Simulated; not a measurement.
# F2GeHO radical: one molecule under many settings

How do the results and run time of F2GeHO radical respond when the settings are drawn wide?

Computed with an electronic-structure code, Gaussian basis. Level: the settings change from run to run.

## 1. The molecule

The geometry comes from an earlier relaxation with PBE0-D4 in a triple-zeta def2 set; it is a stationary point.

SMILES `[OH][Ge]([F])[F]`, 5 atoms, charge 0, spin multiplicity 2.

Atoms are counted from 1 here; the program's logs count them from 0.

Bond lengths: O1–Ge2 1.763 Å, O1–H5 0.963 Å, Ge2–F3 1.724 Å, Ge2–F4 1.735 Å. Angles: Ge2–O1–H5 112.7°, O1–Ge2–F3 104.7°, O1–Ge2–F4 108.6°, F3–Ge2–F4 106.1°.

As a file:

| atom | x (Å) | y (Å) | z (Å) |
| --- | --- | --- | --- |
| O1 | 0.09578 | 1.21108 | -0.11334 |
| Ge2 | -0.12577 | -0.41867 | 0.52237 |
| F3 | 1.46759 | -0.96646 | 0.88541 |
| F4 | -0.70645 | -1.43738 | -0.75694 |
| H5 | -0.68134 | 1.53793 | -0.57890 |

## 2. B2PLYP/aug-cc-pVTZ

Set apart from the defaults: the search for lower states set to full.

in.yaml reads:

```yaml
crystal:
  periodic: [false, false, false]
  atoms:
    - {symbol: O, position_ang: [0.095778, 1.211080, -0.113341]}
    - {symbol: Ge, position_ang: [-0.125774, -0.418668, 0.522371]}
    - {symbol: F, position_ang: [1.467589, -0.966464, 0.885408]}
    - {symbol: F, position_ang: [-0.706449, -1.437378, -0.756940]}
    - {symbol: H, position_ang: [-0.681345, 1.537930, -0.578899]}
basis:
  gaussian: {orbitals: aug-cc-pVTZ}
magnetization: {spin_polarized: true, initial_magnetization: 1}
hamiltonian: {xc: {name: B2PLYP}}
scf: {lower_state_search: full}
output: {forces: true}
```

Command:

```bash
dft run in.yaml --threads 4 --pin off --events-out ev --progress --plain --max-ram 10444MiB
```

The program printed, cut to the lines that bear on the results:

```text
Functional definition: B2PLYP
  name "B2PLYP"
  cite "Grimme, J. Chem. Phys. 124, 034108 (2006) doi:10.1063/1.2148954"
  cite "Becke, Phys. Rev. A 38, 3098 (1988) doi:10.1103/PhysRevA.38.3098"
  cite "Lee, Yang & Parr, Phys. Rev. B 37, 785 (1988) doi:10.1103/PhysRevB.37.785"
[...]
1367 factors; integrals over basis functions are off by at most 6.7e-4 eV
[...]
mean field -63998.73261866 eV, -2351.9100438368 hartree, gradient 3.3e-6 eV, S^2 0.755414; 3 other end points of the search recorded, 0 dependent functions left out
12 core orbitals not correlated: weight in the atoms' cores, before any rotation towards them, 1.000 or more for the frozen orbitals, at most 0.000 for the correlated occupied ones
reference -63998.73278092 eV, -2351.9100497995 hartree; 18, 17 occupied and 190, 191 virtual orbitals, 1367 factors
second order -31.09605649 eV of doubles, -0.00000000 eV of singles
[...]
Total energy: -64007.12871617 eV, -2352.2185947290 hartree
Atom 0 at     0.095778     1.211080    -0.113341 Å, force     0.048069     0.060650    -0.005939 eV/Å
Atom 1 at    -0.125774    -0.418668     0.522371 Å, force    -0.085423    -0.006390     0.097726 eV/Å
Atom 2 at     1.467589    -0.966464     0.885408 Å, force     0.121923    -0.029048     0.029412 eV/Å
Atom 3 at    -0.706449    -1.437378    -0.756940 Å, force    -0.046080    -0.080637    -0.086025 eV/Å
Atom 4 at    -0.681345     1.537930    -0.578899 Å, force    -0.038490     0.055424    -0.035174 eV/Å
Dipole moment:    -0.491153     0.295241     0.138349 e Å
```

It took 20 s on 4 threads of INTEL XEON PLATINUM 8581C at 2.10GHz, shared host; peak memory 1.2 GiB.

Largest force 0.130 eV/Å, dipole 2.83 D, ⟨S²⟩ 0.755.

## 3. r2SCAN/aug-pcseg-2

This run has multiplicity 4, atoms shaken by 0.15 Å.

in.yaml reads:

```yaml
crystal:
  periodic: [false, false, false]
  atoms:
    - {symbol: O, position_ang: [0.013076, 1.085799, -0.338776]}
    - {symbol: Ge, position_ang: [-0.157797, -0.278002, 0.632521]}
    - {symbol: F, position_ang: [1.261334, -1.199748, 0.696358]}
    - {symbol: F, position_ang: [-0.713449, -1.675942, -0.655992]}
    - {symbol: H, position_ang: [-0.609802, 1.522873, -0.636490]}
basis:
  gaussian: {orbitals: aug-pcseg-2}
magnetization: {spin_polarized: true, initial_magnetization: 3}
hamiltonian: {xc: {name: r2SCAN}}
```

Same command.

The program printed, cut to the lines that bear on the results:

```text
Functional definition: r2SCAN
  name "r2SCAN"
  cite "Furness, Kaplan, Ning, Perdew & Sun, J. Phys. Chem. Lett. 11, 8208 (2020) doi:10.1021/acs.jpclett.0c02405"
  cite "Furness, Kaplan, Ning, Perdew & Sun, J. Phys. Chem. Lett. 11, 9248 (2020) doi:10.1021/acs.jpclett.0c03077"
  parent r2scan
[...]
1081 factors; their error is unknown
[...]
mean field -64009.50678720 eV, -2352.3059872277 hartree, gradient 1.2e-5 eV, S^2 3.757747; 8 other end points of the search recorded, 0 dependent functions left out
reference -64009.50684543 eV, -2352.3059893676 hartree; 31, 28 occupied and 189, 192 virtual orbitals, 1081 factors
Total energy: -64009.50684543 eV, -2352.3059893676 hartree
```

Wall time 20 s (4 threads of INTEL XEON PLATINUM 8581C at 2.10GHz, shared host); peak memory 0.8 GiB.

⟨S²⟩ 3.758.

## 4. PBE-QIDH/ANO-RCC-VTZP

This run has a point charge of 0.50 e beside it, high accuracy.

in.yaml reads:

```yaml
crystal:
  periodic: [false, false, false]
  atoms:
    - {symbol: O, position_ang: [0.095778, 1.211080, -0.113341]}
    - {symbol: Ge, position_ang: [-0.125774, -0.418668, 0.522371]}
    - {symbol: F, position_ang: [1.467589, -0.966464, 0.885408]}
    - {symbol: F, position_ang: [-0.706449, -1.437378, -0.756940]}
    - {symbol: H, position_ang: [-0.681345, 1.537930, -0.578899]}
basis:
  gaussian: {orbitals: ANO-RCC-VTZP, point_charges: [{charge: 0.50, position_ang: [5.467, 0.621, 0.063]}]}
magnetization: {spin_polarized: true, initial_magnetization: 1}
hamiltonian: {xc: {name: PBE-QIDH}}
accuracy: high
```

The command is unchanged.

The program printed, cut to the lines that bear on the results:

```text
Functional definition: PBE-QIDH
  name "PBE-QIDH"
  cite "Brémond, Sancho-García, Pérez-Jiménez & Adamo, J. Chem. Phys. 141, 031101 (2014) doi:10.1063/1.4890314"
  cite "Perdew, Burke & Ernzerhof, Phys. Rev. Lett. 77, 3865 (1996) doi:10.1103/PhysRevLett.77.3865"
[...]
2768 factors; integrals over basis functions are off by at most 3.9e-9 eV
[...]
mean field -64585.03653557 eV, -2373.4563153721 hartree, gradient 7.2e-8 eV, S^2 0.756650; 0 other end points of the search recorded, 0 dependent functions left out
12 core orbitals not correlated: weight in the atoms' cores, before any rotation towards them, 1.000 or more for the frozen orbitals, at most 0.000 for the correlated occupied ones
reference -64585.03653747 eV, -2373.4563154421 hartree; 18, 17 occupied and 117, 118 virtual orbitals, 2768 factors
second order -37.04904718 eV of doubles, -0.00000000 eV of singles
Total energy: -64597.38621987 eV, -2373.9101578992 hartree
Relativity: scalar
```

Wall time 28 s (4 threads of INTEL XEON PLATINUM 8581C at 2.10GHz, shared host); peak memory 0.96 GiB.

⟨S²⟩ 0.757.

## 5. B97/cc-pVTZ-DK

This run has a grid of angular degree 11, a point charge of 2.00 e beside it, high accuracy.

Changes to in.yaml since step 4:

```diff
@@ -9,5 +9,6 @@
 basis:
-  gaussian: {orbitals: ANO-RCC-VTZP, point_charges: [{charge: 0.50, position_ang: [5.467, 0.621, 0.063]}]}
+  gaussian: {orbitals: cc-pVTZ-DK, final_grid: {core_spheres: 5, valence_spheres: 4, degree: 11}, point_charges: [{charge: 2.00, position_ang: [5.702, -0.310, -0.851]}]}
 magnetization: {spin_polarized: true, initial_magnetization: 1}
-hamiltonian: {xc: {name: PBE-QIDH}}
+hamiltonian: {xc: {name: B97}}
 accuracy: high
+output: {forces: true}
```

The command is unchanged.

The program printed, cut to the lines that bear on the results:

```text
Functional definition: B97
  name "B97"
  cite "Becke, J. Chem. Phys. 107, 8554 (1997) doi:10.1063/1.475007"
[...]
      + integral(e_c_pw_opposite_spin*poly(b97_u_opposite, cos0, cos1, cos2))
2376 factors; integrals over basis functions are off by at most 6.3e-9 eV
[...]
mean field -64614.61229237 eV, -2374.5432043872 hartree, gradient 6.4e-8 eV, S^2 0.752492; 0 other end points of the search recorded, 0 dependent functions left out
[...]
reference -64614.61229433 eV, -2374.5432044593 hartree; 30, 29 occupied and 117, 118 virtual orbitals, 2376 factors
Total energy: -64614.61229433 eV, -2374.5432044593 hartree
Relativity: scalar
Atom 0 at     0.095778     1.211080    -0.113341 Å, force     0.506551     0.382246    -0.280558 eV/Å
Atom 1 at    -0.125774    -0.418668     0.522371 Å, force    -1.563065     0.068856     0.559230 eV/Å
Atom 2 at     1.467589    -0.966464     0.885408 Å, force     1.371808    -0.221860    -0.029837 eV/Å
Atom 3 at    -0.706449    -1.437378    -0.756940 Å, force     0.063393    -0.160969    -0.352245 eV/Å
Atom 4 at    -0.681345     1.537930    -0.578899 Å, force    -0.179323    -0.032930     0.020571 eV/Å
Dipole moment:    -0.720870     0.320703     0.125144 e Å
```

Wall time 4.4 s (4 threads of INTEL XEON PLATINUM 8581C at 2.10GHz, shared host); peak memory 0.77 GiB.

Largest force 1.662 eV/Å, dipole 3.84 D, ⟨S²⟩ 0.752.

## 6. RPBE/aug-pcseg-2

This run has coordinates scaled by 0.92, D3(BJ) dispersion, relativity set to scalar, high accuracy.

in.yaml reads:

```yaml
crystal:
  periodic: [false, false, false]
  atoms:
    - {symbol: O, position_ang: [0.088116, 1.114194, -0.104274]}
    - {symbol: Ge, position_ang: [-0.115712, -0.385175, 0.480581]}
    - {symbol: F, position_ang: [1.350182, -0.889147, 0.814576]}
    - {symbol: F, position_ang: [-0.649933, -1.322388, -0.696385]}
    - {symbol: H, position_ang: [-0.626838, 1.414896, -0.532587]}
basis:
  gaussian: {orbitals: aug-pcseg-2}
magnetization: {spin_polarized: true, initial_magnetization: 1}
hamiltonian: {xc: {name: RPBE}, dispersion: d3bj, pseudopotentials: {relativity: scalar}}
accuracy: high
```

Same command.

The program printed:

```text
Functional definition: RPBE
  name "RPBE"
  cite "Hammer, Hansen & Nørskov, Phys. Rev. B 59, 7413 (1999) doi:10.1103/PhysRevB.59.7413"
  cite "Perdew, Burke & Ernzerhof, Phys. Rev. Lett. 77, 3865 (1996) doi:10.1103/PhysRevLett.77.3865"
  parameter kappa = 0.804
  parameter beta = 0.06672455060314922
  exchange = rpbe_x(kappa = kappa, mu = beta*pi^2/3)
  correlation = pbe_c(beta = beta)
3337 factors; integrals over basis functions are off by at most 4.3e-9 eV
mean field evaluation 1: about -64480.6768 eV, gradient 6.0e1 eV
mean field evaluation 2: about -64422.4058 eV, gradient 1.3e2 eV
mean field evaluation 4: about -64490.4338 eV, gradient 1.6e1 eV
mean field evaluation 8: about -64491.1721 eV, gradient 4.5e-1 eV
mean field evaluation 16: about -64491.1727 eV, gradient 5.5e-5 eV
mean field -64491.17265334 eV, -2370.0068813234 hartree, gradient 3.7e-8 eV, S^2 0.751365; 0 other end points of the search recorded, 0 dependent functions left out
reference -64491.17265915 eV, -2370.0068815368 hartree; 30, 29 occupied and 190, 191 virtual orbitals, 3337 factors
Total energy: -64491.67002344 eV, -2370.0251593374 hartree
Relativity: scalar
```

Wall time 7.5 s (4 threads of INTEL XEON PLATINUM 8581C at 2.10GHz, shared host); peak memory 1.2 GiB.

⟨S²⟩ 0.751.

## 7. B97M-V/cc-pVDZ

Options: restricted open-shell orbitals, density fitting with def2-universal-jkfit, the search for lower states set to light.

in.yaml reads:

```yaml
crystal:
  periodic: [false, false, false]
  atoms:
    - {symbol: O, position_ang: [0.095778, 1.211080, -0.113341]}
    - {symbol: Ge, position_ang: [-0.125774, -0.418668, 0.522371]}
    - {symbol: F, position_ang: [1.467589, -0.966464, 0.885408]}
    - {symbol: F, position_ang: [-0.706449, -1.437378, -0.756940]}
    - {symbol: H, position_ang: [-0.681345, 1.537930, -0.578899]}
basis:
  gaussian: {orbitals: cc-pVDZ, fitting: {mean_field: def2-universal-jkfit}}
magnetization: {spin_polarized: false, initial_magnetization: 1}
hamiltonian: {xc: {name: B97M-V}}
scf: {lower_state_search: light}
```

Launched as before.

The program printed, cut to the lines that bear on the results:

```text
Functional definition: B97M-V
  name "B97M-V"
  cite "Mardirossian & Head-Gordon, J. Chem. Phys. 142, 074111 (2015) doi:10.1063/1.4907719"
  cite "Becke, J. Chem. Phys. 107, 8554 (1997) doi:10.1063/1.475007"
  cite "Vydrov & Van Voorhis, J. Chem. Phys. 133, 244103 (2010) doi:10.1063/1.3521275"
  # Of w^i u^j: cxij and so on, Table III.
[...]
  gx(w, u) = cx00 + cx01*u + cx02*u^2 + (cx10 + cx11*u)*w
  gss(w, u) = css00 + css02*u^2 + css10*w + (css32*w^3 + css42*w^4)*u^2
  gos(w, u) = cos00 + cos01*u + cos03*u^3 + cos10*w + cos32*w^3*u^2
[...]
      + integral(e_c_pw_mod_opposite_spin*gos(b97_w_opposite, b97_u_opposite)) + vv10(b, c)
515 factors; integrals over basis functions are off by at most 1.9e-1 eV
[...]
mean field -64002.84996453 eV, -2352.0613535067 hartree, gradient 4.4e-5 eV, S^2 0.750000; 1 other end points of the search recorded, 0 dependent functions left out
reference -64002.85000545 eV, -2352.0613550103 hartree; 30, 29 occupied and 44, 45 virtual orbitals, 515 factors
Total energy: -64002.85000545 eV, -2352.0613550103 hartree
```

Wall time 1.8 s (4 threads of INTEL XEON PLATINUM 8581C at 2.10GHz, shared host); peak memory 0.26 GiB.

## 8. PBEsol/6-31G

This run has restricted open-shell orbitals, D4 dispersion.

Changes to in.yaml since step 7:

```diff
@@ -9,5 +9,5 @@
 basis:
-  gaussian: {orbitals: cc-pVDZ, fitting: {mean_field: def2-universal-jkfit}}
+  gaussian: {orbitals: 6-31G}
 magnetization: {spin_polarized: false, initial_magnetization: 1}
-hamiltonian: {xc: {name: B97M-V}}
-scf: {lower_state_search: light}
+hamiltonian: {xc: {name: PBEsol}, dispersion: d4}
+output: {forces: true}
```

Launched as before.

The program printed, cut to the lines that bear on the results:

```text
Functional definition: PBEsol
  name "PBEsol"
  cite "Perdew et al., Phys. Rev. Lett. 100, 136406 (2008) doi:10.1103/PhysRevLett.100.136406"
  cite "Perdew, Burke & Ernzerhof, Phys. Rev. Lett. 77, 3865 (1996) doi:10.1103/PhysRevLett.77.3865"
  parent pbesol
[...]
673 factors; their error is unknown
[...]
mean field -63926.35362218 eV, -2349.2501647765 hartree, gradient 4.5e-5 eV, S^2 0.750000; 1 other end points of the search recorded, 0 dependent functions left out
[...]
reference -63926.35365992 eV, -2349.2501661633 hartree; 30, 29 occupied and 28, 29 virtual orbitals, 673 factors
Total energy: -63926.37810201 eV, -2349.2510643933 hartree
Atom 0 at     0.095778     1.211080    -0.113341 Å, force     0.864289     0.288191     0.207486 eV/Å
Atom 1 at    -0.125774    -0.418668     0.522371 Å, force    -0.666430     0.029862     1.168400 eV/Å
Atom 2 at     1.467589    -0.966464     0.885408 Å, force     1.180856    -0.394238     0.299699 eV/Å
Atom 3 at    -0.706449    -1.437378    -0.756940 Å, force    -0.453087    -0.749958    -0.950411 eV/Å
Atom 4 at    -0.681345     1.537930    -0.578899 Å, force    -0.925629     0.826142    -0.725174 eV/Å
Dipole moment:    -0.566340     0.310616     0.076417 e Å
```

Wall time 0.55 s (4 threads of INTEL XEON PLATINUM 8581C at 2.10GHz, shared host).

Largest force 1.437 eV/Å, dipole 3.12 D.

## 9. B2GP-PLYP/def2-mTZVP

Set apart from the defaults: multiplicity 4.

Changes to in.yaml since step 8:

```diff
@@ -9,5 +9,4 @@
 basis:
-  gaussian: {orbitals: 6-31G}
-magnetization: {spin_polarized: false, initial_magnetization: 1}
-hamiltonian: {xc: {name: PBEsol}, dispersion: d4}
-output: {forces: true}
+  gaussian: {orbitals: def2-mTZVP}
+magnetization: {spin_polarized: true, initial_magnetization: 3}
+hamiltonian: {xc: {name: B2GP-PLYP}}
```

Same command.

The program printed, cut to the lines that bear on the results:

```text
Functional definition: B2GP-PLYP
  name "B2GP-PLYP"
  cite "Karton, Tarnopolsky, Lamère, Schatz & Martin, J. Phys. Chem. A 112, 12868 (2008) doi:10.1021/jp801805p"
  cite "Becke, Phys. Rev. A 38, 3098 (1988) doi:10.1103/PhysRevA.38.3098"
  cite "Lee, Yang & Parr, Phys. Rev. B 37, 785 (1988) doi:10.1103/PhysRevB.37.785"
[...]
877 factors; integrals over basis functions are off by at most 9.2e-4 eV
[...]
mean field -63982.52083179 eV, -2351.3142716579 hartree, gradient 6.4e-6 eV, S^2 3.758043; 4 other end points of the search recorded, 0 dependent functions left out
12 core orbitals not correlated: weight in the atoms' cores, before any rotation towards them, 1.000 or more for the frozen orbitals, at most 0.000 for the correlated occupied ones
reference -63982.52092496 eV, -2351.3142750818 hartree; 19, 16 occupied and 70, 73 virtual orbitals, 877 factors
second order -23.43587091 eV of doubles, -0.00000000 eV of singles
Total energy: -63990.95783848 eV, -2351.6243259351 hartree
```

It took 2.7 s on 4 threads of INTEL XEON PLATINUM 8581C at 2.10GHz, shared host; peak memory 0.3 GiB.

⟨S²⟩ 3.758.

## 10. r2SCANh/def2-TZVPD

Set apart from the defaults: a grid of angular degree 23, D4 dispersion.

Changes to in.yaml since step 9:

```diff
@@ -9,4 +9,4 @@
 basis:
-  gaussian: {orbitals: def2-mTZVP}
-magnetization: {spin_polarized: true, initial_magnetization: 3}
-hamiltonian: {xc: {name: B2GP-PLYP}}
+  gaussian: {orbitals: def2-TZVPD, final_grid: {core_spheres: 8, valence_spheres: 7, degree: 23}}
+magnetization: {spin_polarized: true, initial_magnetization: 1}
+hamiltonian: {xc: {name: r2SCANh}, dispersion: d4}
```

The command is unchanged.

The program printed, cut to the lines that bear on the results:

```text
Functional definition: r2SCANh
  name "r2SCANh"
  cite "Bursch, Neugebauer, Ehlert & Grimme, J. Chem. Phys. 156, 134105 (2022) doi:10.1063/5.0086040"
  cite "Furness, Kaplan, Ning, Perdew & Sun, J. Phys. Chem. Lett. 11, 8208 (2020) doi:10.1021/acs.jpclett.0c02405"
  cite "Furness, Kaplan, Ning, Perdew & Sun, J. Phys. Chem. Lett. 11, 9248 (2020) doi:10.1021/acs.jpclett.0c03077"
  parent r2scan
[...]
1035 factors; their error is unknown
[...]
mean field -64016.55670006 eV, -2352.5650667466 hartree, gradient 4.0e-5 eV, S^2 0.753989; 0 other end points of the search recorded, 0 dependent functions left out
reference -64016.55672362 eV, -2352.5650676126 hartree; 30, 29 occupied and 153, 154 virtual orbitals, 1035 factors
Total energy: -64016.57558096 eV, -2352.5657606067 hartree
```

Wall time 2.4 s (4 threads of INTEL XEON PLATINUM 8581C at 2.10GHz, shared host); peak memory 0.55 GiB.

⟨S²⟩ 0.754.

## 11. The runs in one table

| level | charge | multiplicity | geometry | functions | energy (eV) | time |
| --- | --- | --- | --- | --- | --- | --- |
| B2PLYP/aug-cc-pVTZ | 0 | 2 | relaxed | 220 | -64007.129 | 20 s |
| r2SCAN/aug-pcseg-2 | 0 | 4 | shaken | 220 | -64009.507 | 20 s |
| PBE-QIDH/ANO-RCC-VTZP | 0 | 2 | relaxed, point charge | 147 | -64597.386 | 28 s |
| B97/cc-pVTZ-DK | 0 | 2 | relaxed, point charge | 147 | -64614.612 | 4.4 s |
| RPBE/aug-pcseg-2 | 0 | 2 | scaled | 220 | -64491.670 | 7.5 s |
| B97M-V/cc-pVDZ | 0 | 2 | relaxed | 74 | -64002.850 | 1.8 s |
| PBEsol/6-31G | 0 | 2 | relaxed | 58 | -63926.378 | 0.55 s |
| B2GP-PLYP/def2-mTZVP | 0 | 4 | relaxed | 101 | -63990.958 | 2.7 s |
| r2SCANh/def2-TZVPD | 0 | 2 | relaxed | 183 | -64016.576 | 2.4 s |

## 12. Summary of results

| quantity | value |
| --- | --- |
| runs | 9 |
| quickest | PBEsol/6-31G, 0.55 s |
| slowest | PBE-QIDH/ANO-RCC-VTZP, 28 s |
| spread of total energies, same state and geometry | 90.2 eV |
| dipole, same state and geometry | 2.83 to 3.12 D |

In words: Run time spans a factor of 51, from PBEsol/6-31G to PBE-QIDH/ANO-RCC-VTZP. The jobs differ in tasks and options as well as level. The totals spread over 90 eV; they can't be compared across methods or bases. At the PBE0-D4/def2-TZVP geometry and in the same state, runs without warnings or point charges leave forces up to 1.44 eV/Å (PBEsol/6-31G).

Hardware used for the timed runs behind this: 4 threads of Intel Xeon Platinum 8581C. The machines were shared with other jobs. The program was a development build.
